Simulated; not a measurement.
# RbSiPb: what a guessed cell relaxes into, part 2 of 3

Where does this trial cell of RbSiPb go when cell and atoms are let free?

DFT PBE, scalar-relativistic, plane waves, PAW.

## (3) Rough relaxation on the coarse mesh

Input file input.yaml:

```yaml
crystal:
  lattice:
    - [4.74317912, 0.0, 0.0]
    - [-2.37158956, 4.10771361, 0.0]
    - [0.0, 0.0, 4.72929493]
  atoms:
    - { symbol: Rb, position: [0.0, 0.0, 0.0] }
    - { symbol: Si, position: [0.33333333, 0.66666667, 0.5] }
    - { symbol: Pb, position: [0.66666667, 0.33333333, 0.5] }
basis:
  ecutwfc: 420
kpoints:
  mp_grid: { grid: [6, 6, 4] }
hamiltonian:
  xc: pbe
scf:
  occupations: { method: gaussian, width: 0.1 }
  lower_state_search: "off"
output:
  forces: true
  stress: true
  eigenvalues: true
relax:
  adjacent_minimum: "off"
  f_tol: 0.04
  max_steps: 70
  cell: { stress_tol: 0.4 }
```

On the command line:

```sh
dft run input.yaml --threads 1 --pin off --max-ram 2560MiB --backend cpu --events-out ev --progress --plain --runs-dir out
```

What it wrote:

```text
Warning: RAYON_NUM_THREADS=1 ignored (pool sized by the plan → 1); use --threads N
Engine: dft, x86_64-unknown-linux-gnu
Pseudopotentials: kind: paw
Pseudopotential: Rb, paw, valence charge 9, recommended cutoff 420 eV (normal), Rb.paw
Pseudopotential: Si, paw, valence charge 4, recommended cutoff 420 eV (normal), Si.paw
Pseudopotential: Pb, paw, valence charge 14, recommended cutoff 420 eV (normal), Pb.paw
Functional definition: PBE
  parameter kappa = 0.804
  parameter beta = 0.06672455060314922
  exchange = pbe_x(kappa = kappa, mu = beta*pi^2/3)
  correlation = pbe_c(beta = beta)
Crystal: 3 atoms, lattice volume = 92.144 Å³
Basis set: ecut = 420 eV, 1797 PW (Γ), exchange–correlation on 64×64×64 points (8 copies of the dense FFT grid, shifted against one another)
Bands: 18, of which v1, the nominal top of the filled ones, is band 14 counted from 1 (13 counted from 0)
Symmetry: 12 space group operations
Space group: P-6m2 (ITA 187), of the structure as read, at distance tolerance 4.5e-5 Å
k-points: 21 of 144 (time reversal used)
Non-local potential: Rb, projectors of the file, l = 0: 3, l = 1: 2, l = 2: 2
Non-local potential: Si, projectors of the file, l = 0: 2, l = 1: 2, l = 2: 2
Non-local potential: Pb, projectors of the file, l = 0: 2, l = 1: 2, l = 2: 2, l = 3: 2
PAW form: soft (Blöchl's): semilocal exchange-correlation on the pseudo side does not see the compensation charge
PAW one-centre angular grid: Rb, 110 points (default); XC on 64 Gauss nodes
PAW one-centre angular grid: Si, 110 points (default); XC on 64 Gauss nodes
PAW one-centre angular grid: Pb, 590 points (default); XC on 64 Gauss nodes
Initial density: superposition of atomic densities (neutral atoms: chi_scale 0, normalization atom), corrected by the library's trained network
Initial wavefunctions: pseudopotential atomic-orbital guess
Functional: x = pbe(κ = 0.804, μ = 0.2195149727645171), c = pbe(β = 0.06672455060314922)
SCF iter   1: F=—  HF=-15808.615262 eV  |F-HF|=—  |Δ(HF+E_count)|=         —  Δρ=1.56e-3  dr2=4.53e-3  ethr=1.77e-3  ⟨swp⟩=6.8  Hψ=2146  notcnv=0
preconditioner: auto → Resta (q_TF=auto, 2.224 Å⁻¹)  ε∞=2.9  [insulator: Δε(μ)=0.205 eV  Ē_g=14.059 eV  σ=0.100 eV  W_gap=0.81  n_scr=20 (ndim 8)  ℏωp=19.3 eV  f_vac=0.000  D(μ)=0.67/eV (n_scr^D=0)  ε∞_Penn≈2.9]
SCF iter   2: F=—  HF=-15808.612744 eV  |F-HF|=—  |Δ(HF+E_count)|=   2.52e-3  Δρ=7.25e-4  dr2=1.07e-3  ethr=1.68e-5  ⟨swp⟩=2.3  Hψ=789  notcnv=0
SCF iter   3: F=—  HF=-15808.612621 eV  |F-HF|=—  |Δ(HF+E_count)|=   1.23e-4  Δρ=3.09e-4  dr2=1.41e-4  ethr=3.98e-6  ⟨swp⟩=2.4  Hψ=549  notcnv=0
SCF iter   4: F=—  HF=-15808.612626 eV  |F-HF|=—  |Δ(HF+E_count)|=   4.71e-6  Δρ=8.87e-5  dr2=9.54e-6  ethr=5.24e-7  ⟨swp⟩=2.7  Hψ=531  notcnv=0
SCF iter   5: F=—  HF=-15808.612634 eV  |F-HF|=—  |Δ(HF+E_count)|=   8.52e-6  Δρ=1.97e-5  dr2=4.00e-7  ethr=3.53e-8  ⟨swp⟩=3.0  Hψ=645  notcnv=0
SCF iter   6: F=-15808.612635 eV  HF=-15808.612635 eV  |F-HF|=5.16e-9  |Δ(HF+E_count)|=   4.98e-7  Δρ=3.20e-6  dr2=7.59e-9  ethr=3.70e-10  ⟨swp⟩=8.5  Hψ=2139  notcnv=0
SCF 1 converged in 6 iterations: F = -15808.612635 eV  dr2 = 7.59e-9
relax step   1: F+E_penalty+E_count = -15808.61263467 eV  Δ(F+E_penalty+E_count) = +0.000e0 eV  max|allowed force component| = 2.220e-16 eV/Å  Δτ_max = 0.0000 Å  P = +4.430 GPa  Ω = 92.144 Å³  (6 SCF iters, dr2 threshold 1.00e-7 eV, accepted)
Crystal: 3 atoms, lattice volume = 99.694 Å³
Basis set: ecut = 420 eV, 1925 PW (Γ), exchange–correlation on 64×64×64 points (8 copies of the dense FFT grid, shifted against one another)
Initial density: handed on by an earlier stage of this run
Initial wavefunctions: those handed on with the density
iter 1 solved again at ethr=5.86e-5 eV; its pass at ethr=3.10e-3 eV (dr2=1.58e-2 eV) is discarded
SCF iter   1: F=—  HF=-15808.802836 eV  |F-HF|=—  |Δ(HF+E_count)|=         —  Δρ=2.45e-3  dr2=1.66e-2  ethr=5.86e-5  ⟨swp⟩=1.5  Hψ=2783  notcnv=0
preconditioner: auto → Resta (q_TF=auto, 2.195 Å⁻¹)  ε∞=2.8  [insulator: Δε(μ)=0.194 eV  Ē_g=13.983 eV  σ=0.100 eV  W_gap=0.82  n_scr=20 (ndim 8)  ℏωp=18.6 eV  f_vac=0.000  D(μ)=0.98/eV (n_scr^D=2)  ε∞_Penn≈2.8]
SCF iter   2: F=—  HF=-15808.798466 eV  |F-HF|=—  |Δ(HF+E_count)|=   4.37e-3  Δρ=1.03e-3  dr2=1.15e-3  ethr=5.86e-5  ⟨swp⟩=2.0  Hψ=454  notcnv=0
SCF iter   3: F=—  HF=-15808.798277 eV  |F-HF|=—  |Δ(HF+E_count)|=   1.89e-4  Δρ=5.02e-4  dr2=2.53e-4  ethr=4.25e-6  ⟨swp⟩=2.0  Hψ=430  notcnv=0
SCF iter   4: F=—  HF=-15808.798276 eV  |F-HF|=—  |Δ(HF+E_count)|=   1.55e-6  Δρ=6.69e-5  dr2=6.16e-6  ethr=9.36e-7  ⟨swp⟩=2.0  Hψ=470  notcnv=0
SCF iter   5: F=—  HF=-15808.798278 eV  |F-HF|=—  |Δ(HF+E_count)|=   2.55e-6  Δρ=2.27e-5  dr2=5.21e-7  ethr=2.28e-8  ⟨swp⟩=2.0  Hψ=646  notcnv=0
SCF iter   6: F=-15808.798278 eV  HF=-15808.798278 eV  |F-HF|=1.49e-8  |Δ(HF+E_count)|=   8.83e-9  Δρ=6.11e-6  dr2=5.86e-8  ethr=1.11e-9  ⟨swp⟩=7.8  Hψ=1941  notcnv=0
SCF 2 converged in 6 iterations: F = -15808.798278 eV  dr2 = 5.86e-8
relax step   2: F+E_penalty+E_count = -15808.79827829 eV  Δ(F+E_penalty+E_count) = -1.856e-1 eV  max|allowed force component| = 3.762e-16 eV/Å  Δτ_max = 0.0000 Å  P = +1.925 GPa  Ω = 99.694 Å³  energy of the carried Pulay correction = -5.450e-4 eV  (6 SCF iters, dr2 threshold 3.00e-7 eV, accepted)
Crystal: 3 atoms, lattice volume = 104.787 Å³
Basis set: ecut = 420 eV, 2021 PW (Γ), exchange–correlation on 64×64×64 points (8 copies of the dense FFT grid, shifted against one another)
iter 1 solved again at ethr=2.40e-5 eV; its pass at ethr=3.10e-3 eV (dr2=6.49e-3 eV) is discarded
SCF iter   1: F=—  HF=-15808.896677 eV  |F-HF|=—  |Δ(HF+E_count)|=         —  Δρ=1.53e-3  dr2=7.16e-3  ethr=2.40e-5  ⟨swp⟩=2.0  Hψ=2765  notcnv=0
preconditioner: auto → Kerker (q_TF=auto, 2.176 Å⁻¹)  [metal: Δε(μ)=0.066 eV  Ē_g=13.890 eV  σ=0.100 eV  W_gap=0.33  n_scr=20 (ndim 8)  ℏωp=18.1 eV  f_vac=0.000  D(μ)=1.75/eV (n_scr^D=8)]
SCF iter   2: F=—  HF=-15808.895400 eV  |F-HF|=—  |Δ(HF+E_count)|=   1.28e-3  Δρ=9.23e-4  dr2=2.80e-3  ethr=2.40e-5  ⟨swp⟩=1.1  Hψ=380  notcnv=0
SCF iter   3: F=—  HF=-15808.894622 eV  |F-HF|=—  |Δ(HF+E_count)|=   7.79e-4  Δρ=2.99e-4  dr2=4.77e-4  ethr=1.04e-5  ⟨swp⟩=2.0  Hψ=430  notcnv=0
SCF iter   4: F=—  HF=-15808.894490 eV  |F-HF|=—  |Δ(HF+E_count)|=   1.32e-4  Δρ=1.25e-4  dr2=4.53e-5  ethr=1.77e-6  ⟨swp⟩=2.1  Hψ=459  notcnv=0
SCF iter   5: F=—  HF=-15808.894491 eV  |F-HF|=—  |Δ(HF+E_count)|=   9.98e-7  Δρ=4.64e-5  dr2=3.10e-6  ethr=1.68e-7  ⟨swp⟩=2.3  Hψ=650  notcnv=0
SCF iter   6: F=-15808.894492 eV  HF=-15808.894492 eV  |F-HF|=9.99e-8  |Δ(HF+E_count)|=   1.16e-6  Δρ=1.13e-5  dr2=2.56e-7  ethr=1.11e-9  ⟨swp⟩=6.1  Hψ=2094  notcnv=0
SCF 3 converged in 6 iterations: F = -15808.894492 eV  dr2 = 2.56e-7
relax step   3: F+E_penalty+E_count = -15808.89449236 eV  Δ(F+E_penalty+E_count) = -9.621e-2 eV  max|allowed force component| = 2.490e-16 eV/Å  Δτ_max = 0.0000 Å  P = +0.967 GPa  Ω = 104.787 Å³  energy of the carried Pulay correction = -8.978e-4 eV  (6 SCF iters, dr2 threshold 3.00e-7 eV, accepted)
Crystal: 3 atoms, lattice volume = 108.863 Å³
Basis set: ecut = 420 eV, 2107 PW (Γ), exchange–correlation on 64×64×64 points (8 copies of the dense FFT grid, shifted against one another)
iter 1 solved again at ethr=2.13e-5 eV; its pass at ethr=3.10e-3 eV (dr2=5.74e-3 eV) is discarded
SCF iter   1: F=—  HF=-15808.954710 eV  |F-HF|=—  |Δ(HF+E_count)|=         —  Δρ=1.36e-3  dr2=6.16e-3  ethr=2.13e-5  ⟨swp⟩=1.8  Hψ=2756  notcnv=0
preconditioner: auto → Kerker (q_TF=auto, 2.163 Å⁻¹)  [metal: Δε(μ)=0.049 eV  Ē_g=13.843 eV  σ=0.100 eV  W_gap=0.26  n_scr=20 (ndim 8)  ℏωp=17.8 eV  f_vac=0.000  D(μ)=2.00/eV (n_scr^D=8)]
SCF iter   2: F=—  HF=-15808.953751 eV  |F-HF|=—  |Δ(HF+E_count)|=   9.58e-4  Δρ=8.70e-4  dr2=2.96e-3  ethr=2.13e-5  ⟨swp⟩=1.0  Hψ=379  notcnv=0
SCF iter   3: F=—  HF=-15808.952904 eV  |F-HF|=—  |Δ(HF+E_count)|=   8.47e-4  Δρ=2.53e-4  dr2=3.57e-4  ethr=1.10e-5  ⟨swp⟩=2.0  Hψ=456  notcnv=0
SCF iter   4: F=—  HF=-15808.952824 eV  |F-HF|=—  |Δ(HF+E_count)|=   8.00e-5  Δρ=1.20e-4  dr2=4.02e-5  ethr=1.32e-6  ⟨swp⟩=2.0  Hψ=464  notcnv=0
SCF iter   5: F=—  HF=-15808.952814 eV  |F-HF|=—  |Δ(HF+E_count)|=   1.06e-5  Δρ=3.63e-5  dr2=2.08e-6  ethr=1.49e-7  ⟨swp⟩=2.9  Hψ=638  notcnv=0
SCF iter   6: F=-15808.952816 eV  HF=-15808.952815 eV  |F-HF|=1.58e-7  |Δ(HF+E_count)|=   1.58e-6  Δρ=8.89e-6  dr2=1.46e-7  ethr=1.11e-9  ⟨swp⟩=8.0  Hψ=2095  notcnv=0
SCF 4 converged in 6 iterations: F = -15808.952816 eV  dr2 = 1.46e-7
relax step   4: F+E_penalty+E_count = -15808.95281559 eV  Δ(F+E_penalty+E_count) = -5.832e-2 eV  max|allowed force component| = 2.498e-16 eV/Å  Δτ_max = 0.0000 Å  P = +0.504 GPa  Ω = 108.863 Å³  energy of the carried Pulay correction = -1.174e-3 eV  (6 SCF iters, dr2 threshold 3.00e-7 eV, accepted)
Crystal: 3 atoms, lattice volume = 112.831 Å³
Basis set: ecut = 420 eV, 2227 PW (Γ), exchange–correlation on 64×64×64 points (8 copies of the dense FFT grid, shifted against one another)
iter 1 solved again at ethr=2.18e-5 eV; its pass at ethr=3.10e-3 eV (dr2=5.90e-3 eV) is discarded
SCF iter   1: F=—  HF=-15808.975112 eV  |F-HF|=—  |Δ(HF+E_count)|=         —  Δρ=1.37e-3  dr2=6.30e-3  ethr=2.18e-5  ⟨swp⟩=1.9  Hψ=2738  notcnv=0
preconditioner: auto → Kerker (q_TF=auto, 2.150 Å⁻¹)  [metal: Δε(μ)=0.037 eV  Ē_g=13.817 eV  σ=0.100 eV  W_gap=0.20  n_scr=20 (ndim 8)  ℏωp=17.5 eV  f_vac=0.004  D(μ)=2.23/eV (n_scr^D=20)]
SCF iter   2: F=—  HF=-15808.974091 eV  |F-HF|=—  |Δ(HF+E_count)|=   1.02e-3  Δρ=8.43e-4  dr2=2.88e-3  ethr=2.18e-5  ⟨swp⟩=1.0  Hψ=382  notcnv=0
SCF iter   3: F=—  HF=-15808.973268 eV  |F-HF|=—  |Δ(HF+E_count)|=   8.23e-4  Δρ=2.42e-4  dr2=3.86e-4  ethr=1.07e-5  ⟨swp⟩=2.0  Hψ=443  notcnv=0
SCF iter   4: F=—  HF=-15808.973171 eV  |F-HF|=—  |Δ(HF+E_count)|=   9.72e-5  Δρ=1.12e-4  dr2=3.84e-5  ethr=1.43e-6  ⟨swp⟩=2.0  Hψ=446  notcnv=0
SCF iter   5: F=—  HF=-15808.973163 eV  |F-HF|=—  |Δ(HF+E_count)|=   7.22e-6  Δρ=3.21e-5  dr2=1.92e-6  ethr=1.42e-7  ⟨swp⟩=2.3  Hψ=493  notcnv=0
SCF iter   6: F=-15808.973165 eV  HF=-15808.973165 eV  |F-HF|=1.19e-7  |Δ(HF+E_count)|=   1.59e-6  Δρ=8.57e-6  dr2=1.07e-7  ethr=1.11e-9  ⟨swp⟩=8.2  Hψ=2080  notcnv=0
SCF 5 converged in 6 iterations: F = -15808.973165 eV  dr2 = 1.07e-7
relax step   5: F+E_penalty+E_count = -15808.97316510 eV  Δ(F+E_penalty+E_count) = -2.035e-2 eV  max|allowed force component| = 2.498e-16 eV/Å  Δτ_max = 0.0000 Å  P = +0.073 GPa  Ω = 112.831 Å³  energy of the carried Pulay correction = -1.434e-3 eV  (6 SCF iters, dr2 threshold 3.00e-7 eV, accepted)
Basis set: ecut = 420 eV, 2227 PW (Γ), exchange–correlation on 72×72×80 points (8 copies of the dense FFT grid, shifted against one another)
Initial wavefunctions: pseudopotential atomic-orbital guess (no wavefunctions were taken with the density)
iter 1 solved again at ethr=7.09e-7 eV; its pass at ethr=3.10e-3 eV (dr2=1.91e-4 eV) is discarded
SCF iter   1: F=—  HF=-15808.982414 eV  |F-HF|=—  |Δ(HF+E_count)|=         —  Δρ=3.01e-4  dr2=2.38e-5  ethr=7.09e-7  ⟨swp⟩=3.6  Hψ=3316  notcnv=0
preconditioner: auto → LDOS  [metal: Δε(μ)=0.016 eV  Ē_g=13.791 eV  σ=0.100 eV  W_gap=0.09  n_scr=20 (ndim 8)  ℏωp=17.5 eV  f_vac=0.011  D(μ)=2.30/eV (n_scr^D=20)  β→1.0]
SCF iter   2: F=—  HF=-15808.982553 eV  |F-HF|=—  |Δ(HF+E_count)|=   1.39e-4  Δρ=7.60e-5  dr2=5.35e-6  ethr=8.82e-8  ⟨swp⟩=2.0  Hψ=648  notcnv=0
SCF iter   3: F=—  HF=-15808.982545 eV  |F-HF|=—  |Δ(HF+E_count)|=   7.99e-6  Δρ=2.03e-5  dr2=3.75e-7  ethr=1.98e-8  ⟨swp⟩=2.1  Hψ=644  notcnv=0
SCF iter   4: F=—  HF=-15808.982549 eV  |F-HF|=—  |Δ(HF+E_count)|=   4.58e-6  Δρ=3.37e-6  dr2=2.30e-8  ethr=1.39e-9  ⟨swp⟩=2.0  Hψ=641  notcnv=0
SCF iter   5: F=-15808.982549 eV  HF=-15808.982549 eV  |F-HF|=1.69e-10  |Δ(HF+E_count)|=   8.74e-9  Δρ=7.06e-7  dr2=1.25e-9  ethr=7.11e-12  ⟨swp⟩=5.3  Hψ=2140  notcnv=0
SCF 6 converged in 5 iterations: F = -15808.982549 eV  dr2 = 1.25e-9
relax step   6: F+E_penalty+E_count = -15808.98254947 eV  Δ(F+E_penalty+E_count) = -9.384e-3 eV  max|allowed force component| = 2.313e-16 eV/Å  Δτ_max = 0.0000 Å  P = +0.201 GPa  Ω = 112.831 Å³  stress off target by 4.19e-1 GPa  SCF on the basis re-selected at this cell (its energy is not comparable with the rows above)  (5 SCF iters)
basis re-selected at this cell: Δ(F+E_penalty+E_count) = -9.384e-3 eV, ΔP = +0.128 GPa vs the last step (what re-selecting the basis moved, of the pressure what is left beyond the Pulay correction that the steps carried, after the strain that the cell walked since its last selection, with what the two solves' SCF thresholds leave and, on support functions, any second-order correction that the steps lacked; it is no measure of the basis error at this ecutwfc). The dense FFT grid was sized anew with the basis: this SCF ran on 36×36×40 points, the steps before it on 32×32×32, so part of this shift can come from that change (see relax.cell in the input reference). This SCF's stress stands 4.19e-1 GPa from its target on what of the cell is left free (relax.cell.stress_tol is 4.00e-1 GPa) and its largest allowed force component is 2.31e-16 eV/Å (relax.f_tol is 4.00e-2 eV/Å): not within both, so this SCF does not close the relaxation
Crystal: 3 atoms, lattice volume = 114.253 Å³
iter 1 solved again at ethr=2.16e-6 eV; its pass at ethr=3.10e-3 eV (dr2=5.84e-4 eV) is discarded
SCF iter   1: F=—  HF=-15808.985019 eV  |F-HF|=—  |Δ(HF+E_count)|=         —  Δρ=4.20e-4  dr2=6.59e-4  ethr=2.16e-6  ⟨swp⟩=2.7  Hψ=2702  notcnv=0
preconditioner: auto → LDOS  [metal: Δε(μ)=0.059 eV  Ē_g=13.781 eV  σ=0.100 eV  W_gap=0.32  n_scr=20 (ndim 8)  ℏωp=17.4 eV  f_vac=0.013  D(μ)=2.30/eV (n_scr^D=20)  β→1.0]
SCF iter   2: F=—  HF=-15808.984812 eV  |F-HF|=—  |Δ(HF+E_count)|=   2.07e-4  Δρ=1.57e-4  dr2=3.59e-5  ethr=2.16e-6  ⟨swp⟩=2.3  Hψ=524  notcnv=0
SCF iter   3: F=—  HF=-15808.984816 eV  |F-HF|=—  |Δ(HF+E_count)|=   4.42e-6  Δρ=7.57e-5  dr2=1.07e-5  ethr=1.33e-7  ⟨swp⟩=2.1  Hψ=638  notcnv=0
SCF iter   4: F=—  HF=-15808.984814 eV  |F-HF|=—  |Δ(HF+E_count)|=   2.66e-6  Δρ=2.09e-5  dr2=6.20e-7  ethr=3.96e-8  ⟨swp⟩=2.0  Hψ=647  notcnv=0
SCF iter   5: F=-15808.984814 eV  HF=-15808.984814 eV  |F-HF|=2.01e-8  |Δ(HF+E_count)|=   2.74e-8  Δρ=4.34e-6  dr2=3.54e-8  ethr=1.11e-9  ⟨swp⟩=7.9  Hψ=1966  notcnv=0
SCF 7 converged in 5 iterations: F = -15808.984814 eV  dr2 = 3.54e-8
relax step   7: F+E_penalty+E_count = -15808.98481376 eV  Δ(F+E_penalty+E_count) = -2.264e-3 eV  max|allowed force component| = 4.379e-16 eV/Å  Δτ_max = 0.0000 Å  P = +0.069 GPa  Ω = 114.253 Å³  energy of the carried Pulay correction = -8.498e-5 eV  (5 SCF iters, dr2 threshold 3.00e-7 eV, accepted)
iter 1 solved again at ethr=3.88e-7 eV; its pass at ethr=3.10e-3 eV (dr2=1.05e-4 eV) is discarded
SCF iter   1: F=—  HF=-15808.984894 eV  |F-HF|=—  |Δ(HF+E_count)|=         —  Δρ=1.51e-5  dr2=6.33e-8  ethr=3.88e-7  ⟨swp⟩=3.5  Hψ=3351  notcnv=0
eigensolver tolerance schedule: the retry pair's looser diagonalisation over-reported the residual by 1655.14 of it (diagonalisation noise at 0.26 of the residual, at the tolerance the schedule requests for it); recorded, not acted on — ethr = c·dr2/N_el stays at c = 1.0e-1
preconditioner: auto → LDOS  [metal: Δε(μ)=0.053 eV  Ē_g=13.772 eV  σ=0.100 eV  W_gap=0.28  n_scr=20 (ndim 8)  ℏωp=17.4 eV  f_vac=0.015  D(μ)=2.32/eV (n_scr^D=20)  β→1.0]
SCF iter   2: F=—  HF=-15808.984906 eV  |F-HF|=—  |Δ(HF+E_count)|=   1.25e-5  Δρ=2.38e-6  dr2=1.10e-8  ethr=2.34e-10  ⟨swp⟩=3.1  Hψ=839  notcnv=0
SCF iter   3: F=-15808.984906 eV  HF=-15808.984906 eV  |F-HF|=1.35e-10  |Δ(HF+E_count)|=   2.17e-9  Δρ=1.12e-6  dr2=1.90e-9  ethr=7.11e-12  ⟨swp⟩=6.5  Hψ=2314  notcnv=0
SCF 8 converged in 3 iterations: F = -15808.984906 eV  dr2 = 1.90e-9
relax step   8: F+E_penalty+E_count = -15808.98490607 eV  Δ(F+E_penalty+E_count) = -9.231e-5 eV  max|allowed force component| = 4.372e-16 eV/Å  Δτ_max = 0.0000 Å  P = +0.069 GPa  Ω = 114.253 Å³  stress off target by 1.01e-1 GPa  SCF on the basis re-selected at this cell (its energy is not comparable with the rows above)  (3 SCF iters)
basis re-selected at this cell: Δ(F+E_penalty+E_count) = -9.231e-5 eV, ΔP = -0.000 GPa vs the last step (what re-selecting the basis moved, of the pressure what is left beyond the Pulay correction that the steps carried, after the strain that the cell walked since its last selection, with what the two solves' SCF thresholds leave and, on support functions, any second-order correction that the steps lacked; it is no measure of the basis error at this ecutwfc). This SCF's stress stands 1.01e-1 GPa from its target on what of the cell is left free (relax.cell.stress_tol is 4.00e-1 GPa) and its largest allowed force component is 4.37e-16 eV/Å (relax.f_tol is 4.00e-2 eV/Å): within both
SCF converged after 3 iterations
Free energy (F): -15808.984906 eV
Harris-Foulkes:  -15808.984906 eV  (|F-HF|=1.35e-10)
Internal energy: -15808.973292 eV  (E = F + TS)
E sigma→0 (E₀):  -15808.979099 eV
Entropy (-TS):   -0.011614 eV (-3.871 meV/atom)
Fermi energy:    5.411100 eV
--- Per-component energies (eV) ---
  E_band       = -184.989097
  E_kinetic    = 519.988734
  E_local      = -2065.801719  (includes V_loc(G=0)·N_el)
  E_nonlocal   = 548.806037
  E_hartree    = 751.428533
  E_xc         = -404.393433
  E_vxc        = -313.368052  (∫ρ·V_xc dr)
  E_paw        = -13537.988482  (= ΣΔE_a)
  E_vpaw       = -377.471476  (= ΣTr[D̂ρ^β])
  E_aug_tail   = 0.000055  (compensation charges beyond the density's cutoff)
  E_ewald      = -1621.013017
  E_smearing   = -0.011614  (= −TS)
  E_closure    = 0.000000  (closes the sum)
  Σ components = -15808.984906   (vs F -15808.984906, Δ=0.00e0)
--- Forces (eV/Å), atoms counted from 1 ---
  atom   1  Rb    -0.00000000    -0.00000000    -0.00000000
  atom   2  Si     0.00000000     0.00000000     0.00000000
  atom   3  Pb     0.00000000    -0.00000000    -0.00000000
  max |Σ_I F_I| component: 2.43e-16 eV/Å
--- Stress (GPa, compression-positive) ---
        0.053395       0.000000       0.000000
        0.000000       0.053395      -0.000000
        0.000000      -0.000000       0.100966
  P = ⅓ Tr σ = 0.0693 GPa (0.693 kbar)
--- Band table (eV; the first three rows and the last of 21) ---
  k-point 0: bands = ["-22.2519", "-11.3514", "-11.3231", "-11.3231", "-11.2883", "-11.2883", "-6.3572", "-6.3266", "-6.3266", "-4.6619", "2.1893", "3.7111", "4.2679", "4.2679", "6.3424", "7.9369", "7.9369", "9.0529"]
  k-point 1: bands = ["-22.2518", "-11.3508", "-11.3230", "-11.3230", "-11.2887", "-11.2887", "-6.4317", "-6.3254", "-6.3254", "-4.5225", "2.2110", "3.0273", "4.3089", "4.3089", "7.5071", "7.7169", "7.7169", "8.8149"]
  k-point 2: bands = ["-22.2516", "-11.3501", "-11.3229", "-11.3229", "-11.2890", "-11.2890", "-6.4979", "-6.3242", "-6.3242", "-4.3880", "2.2335", "2.5531", "4.3516", "4.3516", "7.5396", "7.5396", "8.1900", "9.3649"]
  k-point 20: bands = ["-22.2453", "-11.3292", "-11.3259", "-11.3060", "-11.2954", "-11.2923", "-6.4218", "-6.4137", "-6.3470", "-3.1119", "-1.7590", "2.3491", "4.8192", "4.9548", "7.7866", "8.4790", "8.9080", "10.9371"]
--- Relaxed structure (6 steps of the walk, 6 accepted, 2 SCFs on fresh bases) ---
  F+E_penalty+E_count = -15808.98490607 eV   max|allowed force component| = 4.372e-16 eV/Å   (the final SCF, on the basis selected at the relaxed cell)
  cell:  # Å, volume = 114.2529 Å³
    - [4.797472294796435, -4.314661239752206e-33, 0.0]
    - [-2.3987361473982176, 4.1547328812457405, 0.0]
    - [0.0, 0.0, 5.732073191673035]
  atoms:
    - { symbol: Rb, position: [-1.9695462290602993e-33, -3.0006842760753058e-33, 0.0] }
    - { symbol: Si, position: [0.3333333333333333, 0.6666666666666666, 0.5] }
    - { symbol: Pb, position: [0.6666666666666665, 0.3333333333333333, 0.5] }
```

Run time: 37 s. Hardware: 1 thread of AMD EPYC 7R13 (Zen 3), shared host; peak memory 0.43 GiB.

Step by step:

```
step  E - E(step 1) (eV/cell)  largest force component (eV/Å)  pressure (GPa)  volume (Å³)
   1                   0.0000                          0.0000            4.43        92.14
   2                  -0.1856                          0.0000            1.93        99.69
   3                  -0.2819                          0.0000            0.97       104.79
   4                  -0.3402                          0.0000            0.50       108.86
   5                  -0.3605                          0.0000            0.07       112.83
   6                  -0.3699                          0.0000            0.20       112.83
   7                  -0.3722                          0.0000            0.07       114.25
   8                  -0.3723                          0.0000            0.07       114.25
```

Step 1 is the start. Steps 6, 8 each repeat the geometry before them on a plane-wave basis chosen anew, so the energy can jump there without any move.

|  | before | after | change |
| --- | --- | --- | --- |
| a (Å) | 4.743 | 4.797 | +1.1 % |
| b (Å) | 4.743 | 4.797 | +1.1 % |
| c (Å) | 4.729 | 5.732 | +21.2 % |
| volume (Å³/atom) | 30.71 | 38.08 | +24.0 % |
| shortest distance (Å) | 2.738 | 2.770 | +1.1 % |
| space group (0.01 Å) | P-6m2 | P-6m2 | same |

Forces and stress were held to the start's 12 operations: a distortion of lower symmetry was not tested.

[end of part 2 of 3]
